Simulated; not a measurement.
# AlAg2: a trial structure relaxed, part 2 of 3

Where does AlAg2 go from the start given, structure listed in a database for this formula (Cmcm, No. 63)?

DFT PBE, scalar-relativistic, plane waves, PAW. The steps go on from the part before.

### 3 Full relaxation

The input, input.yaml:

```yaml
crystal:
  lattice:
    - [4.3552922597, -2.4702298835, 0.0]
    - [4.3552922597, 2.4702298835, 0.0]
    - [0.0, 0.0, 4.58486256]
  atoms:
    - { symbol: Al, position: [0.82246757, 0.17753243, 0.75] }
    - { symbol: Al, position: [0.17753243, 0.82246757, 0.25] }
    - { symbol: Ag, position: [0.47566107, 0.84634392, 0.75] }
    - { symbol: Ag, position: [0.15365608, 0.52433893, 0.75] }
    - { symbol: Ag, position: [0.84634392, 0.47566107, 0.25] }
    - { symbol: Ag, position: [0.52433893, 0.15365608, 0.25] }
basis:
  ecutwfc: 420
kpoints:
  mp_grid: { grid: [10, 10, 8] }
hamiltonian:
  xc: pbe
scf:
  occupations: { method: gaussian, width: 0.1 }
output:
  forces: true
  stress: true
  eigenvalues: true
relax:
  adjacent_minimum: "off"
  f_tol: 0.01
  max_steps: 80
  cell: { stress_tol: 0.05 }
```

Run with:

```sh
> dft run input.yaml --threads 1 --pin off --max-ram 2560MiB --backend cpu --events-out ev --progress --plain --runs-dir out
```

Output:

```text
Warning: RAYON_NUM_THREADS=1 ignored (pool sized by the plan → 1); use --threads N
Engine: dft, aarch64-unknown-linux-gnu
Pseudopotentials: kind: paw
Pseudopotential: Al, paw, valence charge 3, recommended cutoff 420 eV (normal), Al.paw
Pseudopotential: Ag, paw, valence charge 19, recommended cutoff 420 eV (normal), Ag.paw
Functional definition: PBE
  parameter kappa = 0.804
  parameter beta = 0.06672455060314922
  exchange = pbe_x(kappa = kappa, mu = beta*pi^2/3)
  correlation = pbe_c(beta = beta)
Crystal: 6 atoms, lattice volume = 98.653 Å³
Basis set: ecut = 420 eV, 1941 PW (Γ), exchange–correlation on 72×72×64 points (8 copies of the dense FFT grid, shifted against one another)
Bands: 50, of which v1, the nominal top of the filled ones, is band 41 counted from 1 (40 counted from 0)
Symmetry: 8 space group operations
Space group: Cmcm (ITA 63), of the structure as read, at distance tolerance 4.6e-5 Å
k-points: 155 of 800
Non-local potential: Al, projectors of the file, l = 0: 2, l = 1: 2, l = 2: 1
Non-local potential: Ag, projectors of the file, l = 0: 3, l = 1: 2, l = 2: 2, l = 3: 1
PAW form: soft (Blöchl's): semilocal exchange-correlation on the pseudo side does not see the compensation charge
PAW one-centre angular grid: Al, 110 points (default); XC on 64 Gauss nodes
PAW one-centre angular grid: Ag, 590 points (default); XC on 64 Gauss nodes
Initial density: superposition of atomic densities (neutral atoms: chi_scale 0, normalization atom), corrected by the library's trained network
Initial wavefunctions: pseudopotential atomic-orbital guess
Functional: x = pbe(κ = 0.804, μ = 0.2195149727645171), c = pbe(β = 0.06672455060314922)
SCF iter   1: F=—  HF=-31437.678438 eV  |F-HF|=—  |Δ(HF+E_count)|=         —  Δρ=2.10e-3  dr2=3.41e-3  ethr=1.77e-3  ⟨swp⟩=6.0  Hψ=26655  notcnv=0  defer=108
preconditioner: auto → Kerker (q_TF=auto, 2.646 Å⁻¹)  [metal: Δε(μ)=0.066 eV  Ē_g=9.351 eV  σ=0.100 eV  W_gap=0.34  n_scr=26 (ndim 8)  ℏωp=26.4 eV  f_vac=0.000  D(μ)=1.50/eV (n_scr^D=8)]
SCF iter   2: F=—  HF=-31437.680446 eV  |F-HF|=—  |Δ(HF+E_count)|=   2.01e-3  Δρ=1.18e-3  dr2=9.19e-4  ethr=4.16e-6  ⟨swp⟩=2.1  Hψ=11932  notcnv=0  defer=151
SCF iter   3: F=—  HF=-31437.680627 eV  |F-HF|=—  |Δ(HF+E_count)|=   1.81e-4  Δρ=4.22e-4  dr2=1.99e-4  ethr=1.12e-6  ⟨swp⟩=2.6  Hψ=11461  notcnv=0  defer=151
SCF iter   4: F=—  HF=-31437.680609 eV  |F-HF|=—  |Δ(HF+E_count)|=   1.81e-5  Δρ=8.85e-5  dr2=6.89e-6  ethr=2.43e-7  ⟨swp⟩=2.1  Hψ=11068  notcnv=0  defer=151
SCF iter   5: F=—  HF=-31437.680668 eV  |F-HF|=—  |Δ(HF+E_count)|=   5.85e-5  Δρ=2.03e-5  dr2=3.96e-7  ethr=8.40e-9  ⟨swp⟩=2.1  Hψ=11051  notcnv=0  defer=151
SCF iter   6: F=-31437.680668 eV  HF=-31437.680668 eV  |F-HF|=9.10e-9  |Δ(HF+E_count)|=   5.84e-9  Δρ=5.34e-6  dr2=3.12e-8  ethr=1.22e-10  ⟨swp⟩=8.6  Hψ=30771  notcnv=0
SCF 1 converged in 6 iterations: F = -31437.680668 eV  dr2 = 3.12e-8
relax step   1: F+E_penalty+E_count = -31437.68066782 eV  Δ(F+E_penalty+E_count) = +0.000e0 eV  max|allowed force component| = 3.356e-2 eV/Å  Δτ_max = 0.0000 Å  P = +3.062 GPa  Ω = 98.653 Å³  (6 SCF iters, dr2 threshold 1.00e-7 eV, accepted)
Crystal: 6 atoms, lattice volume = 103.793 Å³
Basis set: ecut = 420 eV, 2061 PW (Γ), exchange–correlation on 72×72×64 points (8 copies of the dense FFT grid, shifted against one another)
Initial density: handed on by an earlier stage of this run
Initial wavefunctions: those handed on with the density
iter 1 solved again at ethr=8.89e-5 eV; its pass at ethr=3.10e-3 eV (dr2=7.29e-2 eV) is discarded
SCF iter   1: F=—  HF=-31437.713991 eV  |F-HF|=—  |Δ(HF+E_count)|=         —  Δρ=6.69e-3  dr2=7.52e-2  ethr=8.89e-5  ⟨swp⟩=1.1  Hψ=33219  notcnv=0
preconditioner: auto → Kerker (q_TF=auto, 2.623 Å⁻¹)  [metal: Δε(μ)=0.005 eV  Ē_g=9.076 eV  σ=0.100 eV  W_gap=0.03  n_scr=26 (ndim 8)  ℏωp=25.8 eV  f_vac=0.000  D(μ)=1.51/eV (n_scr^D=8)]
SCF iter   2: F=—  HF=-31437.697018 eV  |F-HF|=—  |Δ(HF+E_count)|=   1.70e-2  Δρ=2.59e-3  dr2=1.21e-2  ethr=8.89e-5  ⟨swp⟩=2.4  Hψ=11517  notcnv=0
SCF iter   3: F=—  HF=-31437.694108 eV  |F-HF|=—  |Δ(HF+E_count)|=   2.91e-3  Δρ=1.15e-3  dr2=2.30e-3  ethr=1.48e-5  ⟨swp⟩=1.3  Hψ=7807  notcnv=0
SCF iter   4: F=—  HF=-31437.693617 eV  |F-HF|=—  |Δ(HF+E_count)|=   4.91e-4  Δρ=2.63e-4  dr2=6.32e-5  ethr=2.81e-6  ⟨swp⟩=2.1  Hψ=10762  notcnv=0
SCF iter   5: F=—  HF=-31437.693613 eV  |F-HF|=—  |Δ(HF+E_count)|=   4.69e-6  Δρ=7.17e-5  dr2=7.34e-6  ethr=7.70e-8  ⟨swp⟩=2.0  Hψ=11546  notcnv=0
SCF iter   6: F=-31437.693611 eV  HF=-31437.693611 eV  |F-HF|=8.16e-8  |Δ(HF+E_count)|=   1.17e-6  Δρ=1.31e-5  dr2=2.08e-7  ethr=7.32e-10  ⟨swp⟩=4.4  Hψ=32574  notcnv=0
SCF 2 converged in 6 iterations: F = -31437.693611 eV  dr2 = 2.08e-7
relax step   2: F+E_penalty+E_count = -31437.69361126 eV  Δ(F+E_penalty+E_count) = -1.294e-2 eV  max|allowed force component| = 4.338e-2 eV/Å  Δτ_max = 0.0163 Å  P = -1.968 GPa  Ω = 103.793 Å³  energy of the carried Pulay correction = -2.185e-3 eV  (6 SCF iters, dr2 threshold 6.00e-7 eV, accepted)
Crystal: 6 atoms, lattice volume = 101.756 Å³
Basis set: ecut = 420 eV, 2009 PW (Γ), exchange–correlation on 72×72×64 points (8 copies of the dense FFT grid, shifted against one another)
iter 1 solved again at ethr=1.31e-5 eV; its pass at ethr=3.10e-3 eV (dr2=1.08e-2 eV) is discarded
SCF iter   1: F=—  HF=-31437.711893 eV  |F-HF|=—  |Δ(HF+E_count)|=         —  Δρ=2.56e-3  dr2=1.04e-2  ethr=1.31e-5  ⟨swp⟩=1.9  Hψ=32378  notcnv=0
preconditioner: auto → Kerker (q_TF=auto, 2.632 Å⁻¹)  [metal: Δε(μ)=0.044 eV  Ē_g=9.079 eV  σ=0.100 eV  W_gap=0.24  n_scr=26 (ndim 8)  ℏωp=26.0 eV  f_vac=0.000  D(μ)=1.45/eV (n_scr^D=8)]
SCF iter   2: F=—  HF=-31437.709538 eV  |F-HF|=—  |Δ(HF+E_count)|=   2.36e-3  Δρ=9.53e-4  dr2=1.47e-3  ethr=1.26e-5  ⟨swp⟩=2.5  Hψ=11519  notcnv=0
SCF iter   3: F=—  HF=-31437.709189 eV  |F-HF|=—  |Δ(HF+E_count)|=   3.49e-4  Δρ=4.32e-4  dr2=2.83e-4  ethr=1.80e-6  ⟨swp⟩=1.2  Hψ=7792  notcnv=0
SCF iter   4: F=—  HF=-31437.709174 eV  |F-HF|=—  |Δ(HF+E_count)|=   1.43e-5  Δρ=9.33e-5  dr2=7.30e-6  ethr=3.45e-7  ⟨swp⟩=2.2  Hψ=10850  notcnv=0
SCF iter   5: F=—  HF=-31437.709173 eV  |F-HF|=—  |Δ(HF+E_count)|=   1.41e-6  Δρ=2.37e-5  dr2=7.69e-7  ethr=8.91e-9  ⟨swp⟩=2.0  Hψ=11560  notcnv=0
SCF iter   6: F=-31437.709173 eV  HF=-31437.709173 eV  |F-HF|=6.81e-9  |Δ(HF+E_count)|=   1.14e-7  Δρ=3.90e-6  dr2=1.99e-8  ethr=7.32e-10  ⟨swp⟩=5.3  Hψ=24367  notcnv=0
SCF 3 converged in 6 iterations: F = -31437.709173 eV  dr2 = 1.99e-8
relax step   3: F+E_penalty+E_count = -31437.70917268 eV  Δ(F+E_penalty+E_count) = -1.556e-2 eV  max|allowed force component| = 1.521e-2 eV/Å  Δτ_max = 0.0064 Å  P = -0.187 GPa  Ω = 101.756 Å³  energy of the carried Pulay correction = -1.333e-3 eV  (6 SCF iters, dr2 threshold 6.00e-7 eV, accepted)
Crystal: 6 atoms, lattice volume = 101.636 Å³
Basis set: ecut = 420 eV, 2005 PW (Γ), exchange–correlation on 72×72×64 points (8 copies of the dense FFT grid, shifted against one another)
iter 1 solved again at ethr=8.65e-7 eV; its pass at ethr=3.10e-3 eV (dr2=7.09e-4 eV) is discarded
SCF iter   1: F=—  HF=-31437.710198 eV  |F-HF|=—  |Δ(HF+E_count)|=         —  Δρ=6.82e-4  dr2=6.18e-4  ethr=8.65e-7  ⟨swp⟩=2.0  Hψ=31486  notcnv=0
preconditioner: auto → Kerker (q_TF=auto, 2.632 Å⁻¹)  [metal: Δε(μ)=0.036 eV  Ē_g=9.120 eV  σ=0.100 eV  W_gap=0.20  n_scr=26 (ndim 8)  ℏωp=26.0 eV  f_vac=0.000  D(μ)=1.36/eV (n_scr^D=8)]
SCF iter   2: F=—  HF=-31437.710058 eV  |F-HF|=—  |Δ(HF+E_count)|=   1.40e-4  Δρ=3.86e-4  dr2=2.05e-4  ethr=7.54e-7  ⟨swp⟩=1.9  Hψ=11190  notcnv=0
SCF iter   3: F=—  HF=-31437.710033 eV  |F-HF|=—  |Δ(HF+E_count)|=   2.42e-5  Δρ=1.09e-4  dr2=1.19e-5  ethr=2.50e-7  ⟨swp⟩=2.1  Hψ=11362  notcnv=0
SCF iter   4: F=—  HF=-31437.710031 eV  |F-HF|=—  |Δ(HF+E_count)|=   2.23e-6  Δρ=3.76e-5  dr2=1.27e-6  ethr=1.45e-8  ⟨swp⟩=2.0  Hψ=11374  notcnv=0
SCF iter   5: F=-31437.710031 eV  HF=-31437.710031 eV  |F-HF|=3.52e-8  |Δ(HF+E_count)|=   2.12e-7  Δρ=8.55e-6  dr2=9.61e-8  ethr=4.03e-10  ⟨swp⟩=5.0  Hψ=27278  notcnv=0
SCF 4 converged in 5 iterations: F = -31437.710031 eV  dr2 = 9.61e-8
relax step   4: F+E_penalty+E_count = -31437.71003085 eV  Δ(F+E_penalty+E_count) = -8.582e-4 eV  max|allowed force component| = 8.365e-3 eV/Å  Δτ_max = 0.0092 Å  P = -0.099 GPa  Ω = 101.636 Å³  energy of the carried Pulay correction = -1.282e-3 eV  (5 SCF iters, dr2 threshold 3.30e-7 eV, accepted)
Crystal: 6 atoms, lattice volume = 101.503 Å³
iter 1 solved again at ethr=4.04e-7 eV; its pass at ethr=3.10e-3 eV (dr2=3.32e-4 eV) is discarded
SCF iter   1: F=—  HF=-31437.710384 eV  |F-HF|=—  |Δ(HF+E_count)|=         —  Δρ=4.45e-4  dr2=2.65e-4  ethr=4.04e-7  ⟨swp⟩=2.5  Hψ=32166  notcnv=0
preconditioner: auto → Kerker (q_TF=auto, 2.633 Å⁻¹)  [metal: Δε(μ)=0.013 eV  Ē_g=9.129 eV  σ=0.100 eV  W_gap=0.07  n_scr=26 (ndim 8)  ℏωp=26.1 eV  f_vac=0.000  D(μ)=1.33/eV (n_scr^D=8)]
SCF iter   2: F=—  HF=-31437.710320 eV  |F-HF|=—  |Δ(HF+E_count)|=   6.34e-5  Δρ=2.48e-4  dr2=8.52e-5  ethr=3.24e-7  ⟨swp⟩=2.0  Hψ=11382  notcnv=0
SCF iter   3: F=—  HF=-31437.710339 eV  |F-HF|=—  |Δ(HF+E_count)|=   1.94e-5  Δρ=7.72e-5  dr2=6.45e-6  ethr=1.04e-7  ⟨swp⟩=2.1  Hψ=11236  notcnv=0
SCF iter   4: F=—  HF=-31437.710338 eV  |F-HF|=—  |Δ(HF+E_count)|=   1.29e-6  Δρ=2.50e-5  dr2=5.24e-7  ethr=7.86e-9  ⟨swp⟩=2.0  Hψ=11336  notcnv=0
SCF iter   5: F=-31437.710338 eV  HF=-31437.710338 eV  |F-HF|=1.02e-8  |Δ(HF+E_count)|=   8.45e-8  Δρ=5.58e-6  dr2=3.22e-8  ethr=1.68e-10  ⟨swp⟩=4.5  Hψ=26046  notcnv=0
SCF 5 converged in 5 iterations: F = -31437.710338 eV  dr2 = 3.22e-8
relax step   5: F+E_penalty+E_count = -31437.71033811 eV  Δ(F+E_penalty+E_count) = -3.073e-4 eV  max|allowed force component| = 3.242e-3 eV/Å  Δτ_max = 0.0051 Å  P = -0.003 GPa  Ω = 101.503 Å³  energy of the carried Pulay correction = -1.225e-3 eV  (5 SCF iters, dr2 threshold 1.38e-7 eV, accepted)
Initial wavefunctions: pseudopotential atomic-orbital guess (no wavefunctions were taken with the density)
iter 1 solved again at ethr=5.33e-8 eV; its pass at ethr=3.10e-3 eV (dr2=4.37e-5 eV) is discarded
SCF iter   1: F=—  HF=-31437.711504 eV  |F-HF|=—  |Δ(HF+E_count)|=         —  Δρ=8.54e-5  dr2=1.20e-6  ethr=5.33e-8  ⟨swp⟩=3.0  Hψ=45702  notcnv=0
preconditioner: auto → Kerker (q_TF=auto, 2.633 Å⁻¹)  [metal: Δε(μ)=0.014 eV  Ē_g=9.132 eV  σ=0.100 eV  W_gap=0.08  n_scr=26 (ndim 8)  ℏωp=26.1 eV  f_vac=0.000  D(μ)=1.34/eV (n_scr^D=8)]
SCF iter   2: F=—  HF=-31437.711538 eV  |F-HF|=—  |Δ(HF+E_count)|=   3.35e-5  Δρ=4.19e-5  dr2=2.85e-7  ethr=1.47e-9  ⟨swp⟩=2.0  Hψ=11616  notcnv=0
SCF iter   3: F=—  HF=-31437.711539 eV  |F-HF|=—  |Δ(HF+E_count)|=   1.25e-6  Δρ=1.14e-5  dr2=2.44e-8  ethr=3.47e-10  ⟨swp⟩=2.5  Hψ=13118  notcnv=0
SCF iter   4: F=—  HF=-31437.711539 eV  |F-HF|=—  |Δ(HF+E_count)|=   7.75e-8  Δρ=1.00e-6  dr2=1.42e-9  ethr=2.97e-11  ⟨swp⟩=2.1  Hψ=11780  notcnv=0
SCF iter   5: F=—  HF=-31437.711539 eV  |F-HF|=—  |Δ(HF+E_count)|=  1.31e-10  Δρ=2.29e-7  dr2=1.01e-10  ethr=1.73e-12  ⟨swp⟩=2.8  Hψ=13530  notcnv=0
SCF iter   6: F=-31437.711539 eV  HF=-31437.711539 eV  |F-HF|=7.28e-12  |Δ(HF+E_count)|=    0.00e0  Δρ=8.51e-8  dr2=7.04e-12  ethr=1.00e-12  ⟨swp⟩=4.3  Hψ=23770  notcnv=0
SCF 6 converged in 6 iterations: F = -31437.711539 eV  dr2 = 7.04e-12
relax step   6: F+E_penalty+E_count = -31437.71153927 eV  Δ(F+E_penalty+E_count) = -1.201e-3 eV  max|allowed force component| = 3.350e-3 eV/Å  Δτ_max = 0.0000 Å  P = -0.006 GPa  Ω = 101.503 Å³  stress off target by 1.25e-2 GPa  SCF on the basis re-selected at this cell (its energy is not comparable with the rows above)  (6 SCF iters)
basis re-selected at this cell: Δ(F+E_penalty+E_count) = -1.201e-3 eV, ΔP = -0.002 GPa vs the last step (what re-selecting the basis moved, of the pressure what is left beyond the Pulay correction that the steps carried, after the strain that the cell walked since its last selection, with what the two solves' SCF thresholds leave and, on support functions, any second-order correction that the steps lacked; it is no measure of the basis error at this ecutwfc). This SCF's stress stands 1.25e-2 GPa from its target on what of the cell is left free (relax.cell.stress_tol is 5.00e-2 GPa) and its largest allowed force component is 3.35e-3 eV/Å (relax.f_tol is 1.00e-2 eV/Å): within both
SCF converged after 6 iterations
Free energy (F): -31437.711539 eV
Harris-Foulkes:  -31437.711539 eV  (|F-HF|=7.28e-12)
Internal energy: -31437.704855 eV  (E = F + TS)
E sigma→0 (E₀):  -31437.708197 eV
Entropy (-TS):   -0.006685 eV (-1.114 meV/atom)
Fermi energy:    14.585112 eV
--- Per-component energies (eV) ---
  E_band       = -1134.451865
  E_kinetic    = 2151.174527
  E_local      = -11240.443334  (includes V_loc(G=0)·N_el)
  E_nonlocal   = 335.255788
  E_hartree    = 5132.215341
  E_xc         = -820.042913
  E_vxc        = -999.228798  (∫ρ·V_xc dr)
  E_paw        = -16537.890303  (= ΣΔE_a)
  E_vpaw       = -1645.641680  (= ΣTr[D̂ρ^β])
  E_aug_tail   = 0.001261  (compensation charges beyond the density's cutoff)
  E_ewald      = -10457.975221
  E_smearing   = -0.006685  (= −TS)
  E_closure    = 0.000000  (closes the sum)
  Σ components = -31437.711539   (vs F -31437.711539, Δ=0.00e0)
--- Forces (eV/Å), atoms counted from 1 ---
  atom   1  Al     0.00000000    -0.00335042     0.00000000
  atom   2  Al     0.00000000     0.00335042     0.00000000
  atom   3  Ag    -0.00167590     0.00113679     0.00000000
  atom   4  Ag     0.00167590     0.00113679     0.00000000
  atom   5  Ag    -0.00167590    -0.00113679     0.00000000
  atom   6  Ag     0.00167590    -0.00113679     0.00000000
  max |Σ_I F_I| component: 4.34e-19 eV/Å
--- Stress (GPa, compression-positive) ---
        0.003166       0.000000       0.000000
        0.000000      -0.012535       0.000000
        0.000000       0.000000      -0.007151
  P = ⅓ Tr σ = -0.0055 GPa (-0.055 kbar)
--- Band table (eV; the first three rows and the last of 155) ---
  k-point 0: bands = ["-78.0415", "-78.0315", "-78.0299", "-78.0276", "-41.5592", "-41.5436", "-41.5290", "-41.5205", "-41.5130", "-41.5005", "-41.4939", "-41.4793", "-41.4706", "-41.4680", "-41.4553", "-41.4504", "5.1216", "7.6500", "8.2712", "8.3468", "8.4904", "8.5012", "8.5253", "9.0699", "9.2212", "9.2326", "9.3231", "9.5408", "9.5483", "9.7190", "9.7564", "9.7855", "10.2332", "10.4192", "10.4367", "10.6566", "10.7150", "12.3780", "13.8689", "14.0488", "15.0547", "15.1272", "15.2967", "15.7932", "16.4228", "20.0584", "20.1913", "20.3357", "20.8041", "20.8829"]
  k-point 1: bands = ["-78.0411", "-78.0319", "-78.0298", "-78.0277", "-41.5578", "-41.5437", "-41.5308", "-41.5192", "-41.5111", "-41.5070", "-41.4930", "-41.4790", "-41.4700", "-41.4660", "-41.4563", "-41.4495", "5.2373", "7.5975", "8.3746", "8.4064", "8.4073", "8.5619", "8.6695", "9.0641", "9.1243", "9.1645", "9.4267", "9.4896", "9.4909", "9.6959", "9.7295", "9.8165", "10.1530", "10.2836", "10.5506", "10.6387", "10.6788", "11.6609", "14.0241", "14.1553", "15.1906", "15.2546", "15.8706", "16.2294", "16.4387", "19.0387", "19.1912", "19.6672", "20.2851", "21.3147"]
  k-point 2: bands = ["-78.0400", "-78.0330", "-78.0295", "-78.0279", "-41.5544", "-41.5439", "-41.5337", "-41.5175", "-41.5151", "-41.5072", "-41.4939", "-41.4802", "-41.4733", "-41.4591", "-41.4576", "-41.4474", "5.5749", "7.4718", "8.4190", "8.5766", "8.5781", "8.6668", "8.8867", "8.9823", "9.0345", "9.0384", "9.3455", "9.4119", "9.5319", "9.6198", "9.6774", "9.8250", "9.9895", "10.1822", "10.4458", "10.5521", "10.6121", "10.7025", "14.4318", "14.4652", "15.5261", "15.6306", "16.1330", "16.4725", "17.8559", "17.9922", "18.0194", "18.5880", "19.2814", "20.1612"]
  k-point 154: bands = ["-78.0330", "-78.0330", "-78.0322", "-78.0322", "-41.5385", "-41.5385", "-41.5265", "-41.5265", "-41.5235", "-41.5235", "-41.4729", "-41.4729", "-41.4723", "-41.4723", "-41.4581", "-41.4581", "7.3176", "7.3176", "8.3734", "8.3734", "8.6663", "8.6663", "8.8486", "8.8486", "8.9158", "8.9158", "9.0777", "9.0777", "9.7570", "9.7570", "9.7898", "9.7898", "10.3513", "10.3513", "10.6217", "10.6217", "11.0167", "11.0167", "11.3062", "11.3062", "13.6379", "13.6379", "15.9551", "15.9551", "21.6118", "21.6118", "22.1397", "22.1397", "22.2290", "22.2290"]
--- Relaxed structure (5 steps of the walk, 5 accepted, 1 SCFs on fresh bases) ---
  F+E_penalty+E_count = -31437.71153927 eV   max|allowed force component| = 3.350e-3 eV/Å   (the final SCF, on the basis selected at the relaxed cell)
  cell:  # Å, volume = 101.5025 Å³
    - [4.454266410523093, -2.4679397484823706, 0.0]
    - [4.454266410523093, 2.4679397484823706, 0.0]
    - [0.0, 0.0, 4.61674672296711]
  atoms:
    - { symbol: Al, position: [0.8174086553085129, 0.18259134469148702, 0.7499999999999999] }
    - { symbol: Al, position: [0.18259134469148702, 0.8174086553085129, 0.24999999999999997] }
    - { symbol: Ag, position: [0.47144257749477064, 0.848780449637049, 0.7499999999999999] }
    - { symbol: Ag, position: [0.15121955036295126, 0.5285574225052296, 0.7499999999999999] }
    - { symbol: Ag, position: [0.848780449637049, 0.47144257749477064, 0.24999999999999997] }
    - { symbol: Ag, position: [0.5285574225052296, 0.15121955036295126, 0.24999999999999997] }
```

It took 3.8 min on 1 thread of Arm Neoverse V1, shared host; peak memory 0.76 GiB.

Step by step:

| step | E - E(step 1) (eV/cell) | largest force component (eV/Å) | pressure (GPa) | volume (Å³) |
| --- | --- | --- | --- | --- |
| 1 | 0.0000 | 0.0336 | 3.06 | 98.65 |
| 2 | -0.0129 | 0.0434 | -1.97 | 103.79 |
| 3 | -0.0285 | 0.0152 | -0.19 | 101.76 |
| 4 | -0.0294 | 0.0084 | -0.10 | 101.64 |
| 5 | -0.0297 | 0.0032 | 0.00 | 101.50 |
| 6 | -0.0309 | 0.0034 | -0.01 | 101.50 |

Step 1 is the start. Step 6 repeats the geometry before it on a plane-wave basis chosen anew for that cell, so its energy need not be comparable with the rows above.

Lengths and angles in the start's conventional setting:

|  | before | after | change |
| --- | --- | --- | --- |
| a (Å) | 8.711 | 8.909 | +2.3 % |
| b (Å) | 4.940 | 4.936 | -0.1 % |
| c (Å) | 4.585 | 4.617 | +0.7 % |
| volume (Å³/atom) | 16.44 | 16.92 | +2.9 % |
| shortest distance (Å) | 2.771 | 2.787 | +0.6 % |
| space group (0.01 Å) | Cmcm | Cmcm | same |

Forces and stress were held to the start's 8 operations: a distortion of lower symmetry was not tested.

(Continued in part 3 of 3.)
